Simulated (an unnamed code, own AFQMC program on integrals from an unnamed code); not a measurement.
**GeH2O (singlet): AFQMC on the coupled-cluster ladder at angle O2–Ge1–H3 = 139.1°, cc-pVDZ**

Aim: compute GeH2O (singlet) with auxiliary-field quantum Monte Carlo on the same integrals as coupled cluster, and set the energies side by side.

Computed with the unnamed code, Gaussian basis, and an in-house AFQMC program on its integrals; all values are calculated. Level: cc-pVDZ, frozen cores.

Plan: PBE (unrestricted); r2SCAN (unrestricted); PBE0 (unrestricted); B3LYP (unrestricted); wB97M-V (unrestricted); B2PLYP (unrestricted); CCSD(T) on RHF; CCSDT(Q) on RHF; Phaseless AFQMC, CISD trial on RHF; Phaseless AFQMC, single-determinant trial on RHF; Free-projection AFQMC, CISD trial on RHF; Phaseless AFQMC, CID trial on RHF; UHF; CCSD(T) on UHF; CCSDT(Q) on UHF; Phaseless AFQMC, CISD trial on UHF; Free-projection AFQMC, CISD trial on UHF; Phaseless AFQMC, CID trial on UHF.

8 further runs of the same task are left out: 1 for a known fault of the program, 7 that didn't finish.

## 1. The system

The geometry derives from a PBE0/def2-TZVP stationary point (not a proven minimum). One angle is set to the value named; bond lengths are kept. No spin-orbit coupling is included. The filled d shell of Ge may be among the frozen orbitals whatever the setting's name suggests; the logs give the count.

4 atoms, charge 0, spin multiplicity 1.

Atoms are counted from 1 here; the program's logs count them from 0.

Bond lengths: Ge1–O2 1.791 Å, Ge1–H3 1.599 Å, O2–H4 0.961 Å. Angles: O2–Ge1–H3 139.1°, Ge1–O2–H4 111.5°.

## 2. PBE (unrestricted)

Input file in.yaml:

```yaml
crystal:
  periodic: [false, false, false]
  atoms:
    - {symbol: Ge, position_ang: [0.000000, 0.094196, 0.312524]}
    - {symbol: O, position_ang: [0.000000, -0.431447, -1.399208]}
    - {symbol: H, position_ang: [0.000000, 1.449880, 1.160610]}
    - {symbol: H, position_ang: [0.000000, -1.389884, -1.473358]}
basis:
  gaussian: {orbitals: cc-pVDZ}
magnetization: {spin_polarized: true, initial_magnetization: 0}
hamiltonian: {xc: {name: PBE}}
output: {orbitals: {seedname: orbitals}}
```

Launch:

```console
> dft run in.yaml --threads 1 --pin off --events-out ev --progress --plain --max-ram 1382MiB
```

The log of the run:

```text
Functional definition: PBE
  name "PBE"
  cite "Perdew, Burke & Ernzerhof, Phys. Rev. Lett. 77, 3865 (1996) doi:10.1103/PhysRevLett.77.3865"
  parent pbe
  parameter kappa = 0.804
  parameter beta = 0.06672455060314922
  exchange = pbe_x(kappa = kappa, mu = beta*pi^2/3)
  correlation = pbe_c(beta = beta)
626 factors; their error is unknown
mean field evaluation 1: about -58578.2243 eV, gradient 4.1e1 eV
mean field evaluation 2: about -58497.8685 eV, gradient 1.1e2 eV
mean field evaluation 4: about -58583.7168 eV, gradient 9.7e0 eV
mean field evaluation 8: about -58584.5051 eV, gradient 1.7e-1 eV
mean field evaluation 16: about -58584.4887 eV, gradient 4.8e-5 eV
mean field evaluation 32: about -58583.9324 eV, gradient 5.4e0 eV
mean field -58584.48870342 eV, -2152.9402498582 hartree, gradient 4.6e-6 eV, S^2 0.000000; 4 other end points of the search recorded, 0 dependent functions left out
reference -58584.48873000 eV, -2152.9402508348 hartree; 21, 21 occupied and 30, 30 virtual orbitals, 626 factors
Total energy: -58584.48873000 eV, -2152.9402508348 hartree
```

Wall time 1.3 s (1 thread of AMD EPYC 9R45 (Zen 5), shared host).

From the report: ⟨S²⟩ of the determinant 0.000 (pure singlet: 0.00).

## 3. r2SCAN (unrestricted)

Edit in.yaml of step 2 so:

```diff
@@ -10,3 +10,2 @@
 magnetization: {spin_polarized: true, initial_magnetization: 0}
-hamiltonian: {xc: {name: PBE}}
-output: {orbitals: {seedname: orbitals}}
+hamiltonian: {xc: {name: r2SCAN}}
```

Launched as before.

The log of the run (excerpt; [...] marks lines left out):

```text
Functional definition: r2SCAN
  name "r2SCAN"
  cite "Furness, Kaplan, Ning, Perdew & Sun, J. Phys. Chem. Lett. 11, 8208 (2020) doi:10.1021/acs.jpclett.0c02405"
  cite "Furness, Kaplan, Ning, Perdew & Sun, J. Phys. Chem. Lett. 11, 9248 (2020) doi:10.1021/acs.jpclett.0c03077"
  parent r2scan
[...]
626 factors; their error is unknown
[...]
mean field -58593.78504534 eV, -2153.2818841222 hartree, gradient 1.1e-5 eV, S^2 0.203580; 8 other end points of the search recorded, 0 dependent functions left out
reference -58593.78505438 eV, -2153.2818844545 hartree; 21, 21 occupied and 30, 30 virtual orbitals, 626 factors
Total energy: -58593.78505438 eV, -2153.2818844545 hartree
```

It took 3.7 s on 1 thread of AMD EPYC 9R45 (Zen 5), shared host.

From the report: ⟨S²⟩ of the determinant 0.204 (pure singlet: 0.00).

## 4. PBE0 (unrestricted)

Edit in.yaml of step 3 so:

```diff
@@ -10,2 +10,3 @@
 magnetization: {spin_polarized: true, initial_magnetization: 0}
-hamiltonian: {xc: {name: r2SCAN}}
+hamiltonian: {xc: {name: PBE0}}
+output: {orbitals: {seedname: orbitals}}
```

Launched as before.

The log of the run (excerpt; [...] marks lines left out):

```text
Functional definition: PBE0
  name "PBE0"
  cite "Adamo & Barone, J. Chem. Phys. 110, 6158 (1999) doi:10.1063/1.478522"
  cite "Perdew, Burke & Ernzerhof, Phys. Rev. Lett. 77, 3865 (1996) doi:10.1103/PhysRevLett.77.3865"
  parent pbe
[...]
542 factors; integrals over basis functions are off by at most 1.4e-3 eV
[...]
mean field -58585.81290082 eV, -2152.9889132148 hartree, gradient 5.9e-6 eV, S^2 0.046734; 4 other end points of the search recorded, 0 dependent functions left out
reference -58585.81292086 eV, -2152.9889139514 hartree; 21, 21 occupied and 30, 30 virtual orbitals, 542 factors
Total energy: -58585.81292086 eV, -2152.9889139514 hartree
```

Wall time 2.1 s (1 thread of AMD EPYC 9R45 (Zen 5), shared host).

From the report: ⟨S²⟩ of the determinant 0.047 (pure singlet: 0.00).

## 5. B3LYP (unrestricted)

Edit in.yaml of step 4 so:

```diff
@@ -10,3 +10,2 @@
 magnetization: {spin_polarized: true, initial_magnetization: 0}
-hamiltonian: {xc: {name: PBE0}}
-output: {orbitals: {seedname: orbitals}}
+hamiltonian: {xc: {name: B3LYP}}
```

The command is unchanged.

The log of the run (excerpt; [...] marks lines left out):

```text
Functional definition: B3LYP
  name "B3LYP"
  cite "Stephens, Devlin, Chabalowski & Frisch, J. Phys. Chem. 98, 11623 (1994) doi:10.1021/j100096a001"
  cite "Becke, Phys. Rev. A 38, 3098 (1988) doi:10.1103/PhysRevA.38.3098"
  cite "Lee, Yang & Parr, Phys. Rev. B 37, 785 (1988) doi:10.1103/PhysRevB.37.785"
  cite "Vosko, Wilk & Nusair, Can. J. Phys. 58, 1200 (1980) doi:10.1139/p80-159"
[...]
542 factors; integrals over basis functions are off by at most 1.4e-3 eV
[...]
mean field -58596.56376198 eV, -2153.3840000755 hartree, gradient 1.5e-6 eV, S^2 0.000000; 1 other end points of the search recorded, 0 dependent functions left out
reference -58596.56394467 eV, -2153.3840067889 hartree; 21, 21 occupied and 30, 30 virtual orbitals, 542 factors
Total energy: -58596.56394467 eV, -2153.3840067889 hartree
```

Run time: 1.1 s. Hardware: 1 thread of AMD EPYC 9R45 (Zen 5), shared host.

From the report: ⟨S²⟩ of the determinant 0.000 (pure singlet: 0.00).

## 6. wB97M-V (unrestricted)

Edit in.yaml of step 5 so:

```diff
@@ -10,2 +10,3 @@
 magnetization: {spin_polarized: true, initial_magnetization: 0}
-hamiltonian: {xc: {name: B3LYP}}
+hamiltonian: {xc: {name: wB97M-V}}
+output: {orbitals: {seedname: orbitals}}
```

Launched as before.

The log of the run (excerpt; [...] marks lines left out):

```text
Functional definition: wB97M-V
  name "wB97M-V"
  cite "Mardirossian & Head-Gordon, J. Chem. Phys. 144, 214110 (2016) doi:10.1063/1.4952647"
  cite "Becke, J. Chem. Phys. 107, 8554 (1997) doi:10.1063/1.475007"
  cite "Vydrov & Van Voorhis, J. Chem. Phys. 133, 244103 (2010) doi:10.1063/1.3521275"
  # Of w^i u^j: cxij and so on, Table III.
[...]
  gx(w, u) = 1 - cx + cx01*u + cx10*w
  gss(w, u) = css00 + css04*u^4 + css10*w + css20*w^2 + css43*w^4*u^3
  gos(w, u) = cos00 + cos10*w + (cos20 + cos21*u)*w^2 + (cos60 + cos61*u)*w^6
[...]
      + integral(e_c_pw_mod_opposite_spin*gos(b97_w_opposite, b97_u_opposite)) + vv10(b, c)
542 factors; integrals over basis functions are off by at most 1.4e-3 eV
147 factors; integrals over basis functions are off by at most 4.6e-6 eV
[...]
mean field -58591.38450212 eV, -2153.1936657859 hartree, gradient 7.9e-6 eV, S^2 0.000000; 1 other end points of the search recorded, 0 dependent functions left out
reference -58591.38453350 eV, -2153.1936669391 hartree; 21, 21 occupied and 30, 30 virtual orbitals, 542 factors
Total energy: -58591.38453350 eV, -2153.1936669391 hartree
```

Run time: 4.1 s. Hardware: 1 thread of AMD EPYC 9R45 (Zen 5), shared host.

From the report: ⟨S²⟩ of the determinant 0.000 (pure singlet: 0.00).

## 7. B2PLYP (unrestricted)

Edit in.yaml of step 6 so:

```diff
@@ -10,3 +10,3 @@
 magnetization: {spin_polarized: true, initial_magnetization: 0}
-hamiltonian: {xc: {name: wB97M-V}}
-output: {orbitals: {seedname: orbitals}}
+hamiltonian: {xc: {name: B2PLYP}}
+correlation: {electrons: outside_noble_gas}
```

Launched as before.

The log of the run (excerpt; [...] marks lines left out):

```text
Functional definition: B2PLYP
  name "B2PLYP"
  cite "Grimme, J. Chem. Phys. 124, 034108 (2006) doi:10.1063/1.2148954"
  cite "Becke, Phys. Rev. A 38, 3098 (1988) doi:10.1103/PhysRevA.38.3098"
  cite "Lee, Yang & Parr, Phys. Rev. B 37, 785 (1988) doi:10.1103/PhysRevB.37.785"
[...]
542 factors; integrals over basis functions are off by at most 1.4e-3 eV
[...]
mean field -58579.56364211 eV, -2152.7592571933 hartree, gradient 2.7e-6 eV, S^2 0.188464; 4 other end points of the search recorded, 0 dependent functions left out
15 core orbitals not correlated: weight in the atoms' cores, before any rotation towards them, 0.992 or more for the frozen orbitals, at most 0.010 for the correlated occupied ones
reference -58579.56375761 eV, -2152.7592614377 hartree; 6, 6 occupied and 30, 30 virtual orbitals, 542 factors
second order -9.20818145 eV of doubles, -0.00000000 eV of singles
Total energy: -58582.04996660 eV, -2152.8506279329 hartree
```

Wall time 1.8 s (1 thread of AMD EPYC 9R45 (Zen 5), shared host).

From the report: ⟨S²⟩ of the determinant 0.188 (pure singlet: 0.00).

## 8. CCSD(T) on RHF

Edit in.yaml of step 7 so:

```diff
@@ -9,4 +9,3 @@
   gaussian: {orbitals: cc-pVDZ}
-magnetization: {spin_polarized: true, initial_magnetization: 0}
-hamiltonian: {xc: {name: B2PLYP}}
-correlation: {electrons: outside_noble_gas}
+magnetization: {spin_polarized: false}
+correlation: {method: ccsd_t, electrons: outside_noble_gas, hamiltonian_folder: ham}
```

The command is unchanged.

The log of the run (excerpt; [...] marks lines left out):

```text
Functional definition: HF
  name "HF"
  cite "Fock, Z. Phys. 61, 126 (1930) doi:10.1007/BF01340294"
  parent pbe
[...]
542 factors; integrals over basis functions are off by at most 1.4e-3 eV
[...]
mean field -58539.72918609 eV, -2151.2953679352 hartree, gradient 3.0e-6 eV, S^2 0.000000; 0 other end points of the search recorded, 0 dependent functions left out; unrestricted orbitals would lower it
15 core orbitals not correlated: weight in the atoms' cores, before any rotation towards them, 0.995 or more for the frozen orbitals, at most 0.007 for the correlated occupied ones
reference -58539.72918609 eV, -2151.2953679352 hartree; 6, 6 occupied and 30, 30 virtual orbitals, 542 factors
second order -7.49583809 eV of doubles, -0.00000000 eV of singles
cycle   1  -7.71886870 eV  change   -2.2e-1 eV  update   9.6e-2
[...]
cycle  12  -8.10076973 eV  change   -1.2e-6 eV  update   5.0e-6
perturbative correction -0.21808987 eV, -0.0080146549 hartree
Total energy: -58548.04804569 eV, -2151.6010803868 hartree
```

Wall time 0.45 s (1 thread of AMD EPYC 9R45 (Zen 5), shared host).

From the report: correlation -8.3189 eV; T1 0.021; largest double amplitude 0.10.

This run also writes the integrals to the folder ham.

## 9. CCSDT(Q) on RHF

Edit in.yaml of step 8 so:

```diff
@@ -10,2 +10,2 @@
 magnetization: {spin_polarized: false}
-correlation: {method: ccsd_t, electrons: outside_noble_gas, hamiltonian_folder: ham}
+correlation: {method: ccsdt_q, electrons: outside_noble_gas}
```

Same command.

The log of the run (excerpt; [...] marks lines left out):

```text
Functional definition: HF
  name "HF"
  cite "Fock, Z. Phys. 61, 126 (1930) doi:10.1007/BF01340294"
  parent pbe
[...]
964 factors; integrals over basis functions are off by at most 1.9e-7 eV
[...]
mean field -58539.72939950 eV, -2151.2953757778 hartree, gradient 4.3e-6 eV, S^2 0.000000; 0 other end points of the search recorded, 0 dependent functions left out; unrestricted orbitals would lower it
15 core orbitals not correlated: weight in the atoms' cores, before any rotation towards them, 0.995 or more for the frozen orbitals, at most 0.007 for the correlated occupied ones
reference -58539.72939950 eV, -2151.2953757778 hartree; 6, 6 occupied and 30, 30 virtual orbitals, 964 factors
second order -7.49587399 eV of doubles, -0.00000000 eV of singles
cycle   1  -7.71887564 eV  change   -2.2e-1 eV  update   1.0e-1
[...]
cycle  18  -8.33974099 eV  change    1.4e-7 eV  update   1.1e-6
perturbative correction -0.02822013 eV, -0.0010370705 hartree
Total energy: -58548.09736062 eV, -2151.6028926770 hartree
```

Run time: 3 s. Hardware: 1 thread of AMD EPYC 9R45 (Zen 5), shared host.

From the report: correlation -8.3680 eV; T1 0.022; largest double amplitude 0.12.

## 10. Phaseless AFQMC, CISD trial on RHF

It reads the integrals that the CCSD(T) run on this determinant wrote.

Launch:

```console
> afqmc ham --method phaseless --trial cisd --walkers 60 --populations 1 --least-time 40 --time-step 0.005 --steps-per-block 50 --equilibration-blocks 28 --max-blocks 300 --target-error 0.00042 --factor-cut 1e-05 --seed 21 --release-times 0.24,0.51,0.99,1.62,2.4 --release-step 0.03 --release-every 4 --taylor-order 6
```

The log of the run:

```text
orbitals 36  electrons 6 6  factors 279 of 542
reference energy -2151.29536794 Eh
CCSD correlation -0.29769779 Eh in 12 cycles, weight of the determinant in the CISD state 0.8704
energy of the start -2151.593066 Eh
 block  time / (1/Eh)  mean weight  energy / Eh
     1     0.250  1.0007  -2151.588803
     2     0.500  1.0018  -2151.598953
     3     0.750  0.9999  -2151.591484
     4     1.000  0.9988  -2151.596262
     5     1.250  1.0009  -2151.600590
     6     1.500  1.0015  -2151.599062
     7     1.750  0.9991  -2151.597154
     8     2.000  0.9971  -2151.601873
     9     2.250  1.0007  -2151.601112
    10     2.500  0.9993  -2151.597809
    17     4.250  0.9990  -2151.601148
    25     6.250  1.0016  -2151.606347
    33     8.250  1.0009  -2151.619134
    41    10.250  1.0042  -2151.607590
    49    12.250  1.0014  -2151.600179
    57    14.250  0.9962  -2151.592084
    65    16.250  1.0021  -2151.605650
    73    18.250  1.0005  -2151.600873
    81    20.250  0.9999  -2151.602693
    89    22.250  0.9982  -2151.606944
    97    24.250  1.0009  -2151.599696
   105    26.250  1.0021  -2151.611775
   113    28.250  1.0035  -2151.601379
   121    30.250  1.0004  -2151.592878
   129    32.250  0.9974  -2151.605740
   137    34.250  0.9995  -2151.593728
   145    36.250  0.9983  -2151.601388
   153    38.250  0.9979  -2151.596037
   161    40.250  1.0007  -2151.644287
   169    42.250  0.9988  -2151.605030
   177    44.250  0.9992  -2151.599383
   185    46.250  0.9988  -2151.612548
   193    48.250  1.0000  -2151.613750
   201    50.250  1.0021  -2151.597727
   209    52.250  0.9989  -2151.609841
   217    54.250  1.0010  -2151.595723
   225    56.250  0.9983  -2151.610696
   233    58.250  1.0002  -2151.611150
   241    60.250  0.9995  -2151.595627
   249    62.250  1.0007  -2151.613805
   257    64.250  1.0014  -2151.598729
   265    66.250  0.9995  -2151.609460
   273    68.250  0.9978  -2151.606064
   281    70.250  0.9993  -2151.594299
   289    72.250  0.9987  -2151.611345
   297    74.250  0.9994  -2151.598523
   305    76.250  1.0015  -2151.638096
   313    78.250  0.9993  -2151.611603
   321    80.250  0.9992  -2151.597465
blocks merged  error / Eh  count
     1  0.000550  300
     2  0.000694  150
     4  0.000806  75
     8  0.000845  37
    16  0.000829  18
    32  0.000805  9
released: time / (1/Eh)  energy / Eh  error  mean overlap
  0.24  -2151.603038  0.000741  0.9918
  0.51  -2151.603172  0.000725  0.9890
  0.99  -2151.603554  0.000813  0.9882
  1.62  -2151.603995  0.001134  0.9369
  2.40  -2151.602437  0.001057  0.9570
energy -2151.603501 +/- 0.000845 Eh
```

Energy -58548.1139 ± 0.0230 eV. Caveats: constraint bias not in the error; error above the target.

## 11. Phaseless AFQMC, single-determinant trial on RHF

It reads the integrals that the CCSD(T) run on this determinant wrote.

Launch:

```console
> afqmc ham --method phaseless --trial hf --walkers 120 --populations 1 --least-time 40 --time-step 0.005 --steps-per-block 20 --equilibration-blocks 112 --max-blocks 600 --target-error 0.00126 --factor-cut 1e-05 --seed 9009 --taylor-order 6
```

The log of the run:

```text
orbitals 36  electrons 6 6  factors 279 of 542
reference energy -2151.29536794 Eh
CCSD correlation -0.29769779 Eh in 12 cycles, weight of the determinant in the CISD state 0.8704
energy of the start -2151.295368 Eh
 block  time / (1/Eh)  mean weight  energy / Eh
     1     0.100  1.0017  -2151.378901
     2     0.200  1.0031  -2151.455114
     3     0.300  1.0033  -2151.484570
     4     0.400  1.0021  -2151.523270
     5     0.500  1.0004  -2151.522745
     6     0.600  1.0011  -2151.525592
     7     0.700  1.0002  -2151.525472
     8     0.800  1.0012  -2151.544199
     9     0.900  1.0012  -2151.567609
    10     1.000  0.9974  -2151.552147
    18     1.800  1.0007  -2151.566060
    35     3.500  1.0010  -2151.604571
    52     5.200  0.9990  -2151.593512
    69     6.900  0.9994  -2151.552421
    86     8.600  0.9979  -2151.616094
   103    10.300  0.9994  -2151.634533
   120    12.000  0.9993  -2151.605365
   137    13.700  1.0019  -2151.590926
   154    15.400  0.9992  -2151.586027
   171    17.100  1.0004  -2151.621957
   188    18.800  1.0005  -2151.675854
   205    20.500  1.0013  -2151.617024
   222    22.200  0.9994  -2151.538689
   239    23.900  1.0000  -2151.643453
   256    25.600  0.9992  -2151.598702
   273    27.300  0.9981  -2151.598775
   290    29.000  0.9963  -2151.585485
   307    30.700  0.9979  -2151.594322
   324    32.400  1.0004  -2151.570363
   341    34.100  1.0007  -2151.587396
   358    35.800  1.0014  -2151.627395
   375    37.500  1.0017  -2151.604072
   392    39.200  1.0009  -2151.580833
   409    40.900  1.0021  -2151.592540
   426    42.600  1.0017  -2151.654717
   443    44.300  0.9998  -2151.624141
   460    46.000  1.0001  -2151.558435
   477    47.700  1.0018  -2151.631020
   494    49.400  0.9996  -2151.652800
   511    51.100  1.0016  -2151.605895
   528    52.800  0.9989  -2151.603216
   545    54.500  0.9964  -2151.614016
   562    56.200  0.9998  -2151.596327
   579    57.900  1.0015  -2151.614652
   596    59.600  1.0012  -2151.612975
   613    61.300  0.9976  -2151.593024
   630    63.000  0.9997  -2151.555222
   647    64.700  1.0003  -2151.569910
   664    66.400  0.9994  -2151.583927
   681    68.100  0.9997  -2151.628228
   698    69.800  1.0019  -2151.570901
blocks merged  error / Eh  count
     1  0.001180  600
     2  0.001534  300
     4  0.001970  150
     8  0.002304  75
    16  0.002374  37
    32  0.002761  18
    64  0.002570  9
energy -2151.604742 +/- 0.002761 Eh
```

Hardware: 1 thread of AMD EPYC 9R45 (Zen 5), shared host.

Energy -58548.1477 ± 0.0751 eV. Caveats: constraint bias not in the error; error above the target.

## 12. Free-projection AFQMC, CISD trial on RHF

It reads the integrals that the CCSD(T) run on this determinant wrote.

Launch:

```console
> afqmc ham --method free --trial cisd --walkers 60 --time-step 0.03 --max-blocks 80 --target-error 0.00042 --factor-cut 1e-05 --seed 9966 --times 0,0.21,0.42,0.81,1.2,1.8,2.4,3 --taylor-order 8
```

The log of the run:

```text
orbitals 36  electrons 6 6  factors 279 of 542
reference energy -2151.29536794 Eh
CCSD correlation -0.29769779 Eh in 12 cycles, weight of the determinant in the CISD state 0.8704
repeat  energy at the last time / Eh  error
    10  -2151.603082  0.001362
    20  -2151.605319  0.001681
    30  -2151.605211  0.001326
    40  -2151.604426  0.001167
    50  -2151.603772  0.001010
    60  -2151.604542  0.001009
    70  -2151.604430  0.000912
    80  -2151.604212  0.000842
time / (1/Eh)  energy / Eh  error  mean overlap
  0.00  -2151.591699  0.000555  1.1449
  0.21  -2151.596605  0.000453  1.1498
  0.42  -2151.597993  0.000409  1.1596
  0.81  -2151.600492  0.000428  1.1565
  1.20  -2151.601292  0.000601  1.1677
  1.80  -2151.602054  0.000615  1.1846
  2.40  -2151.603024  0.000783  1.1895
  3.00  -2151.604212  0.000842  1.1444
energy -2151.604212 +/- 0.000842 Eh
```

Energy -58548.1333 ± 0.0229 eV. The run doesn't count as converged. Caveats: remainder of the start not in the error; start not forgotten; error above the target.

(Part 1 of 2 ends here.)
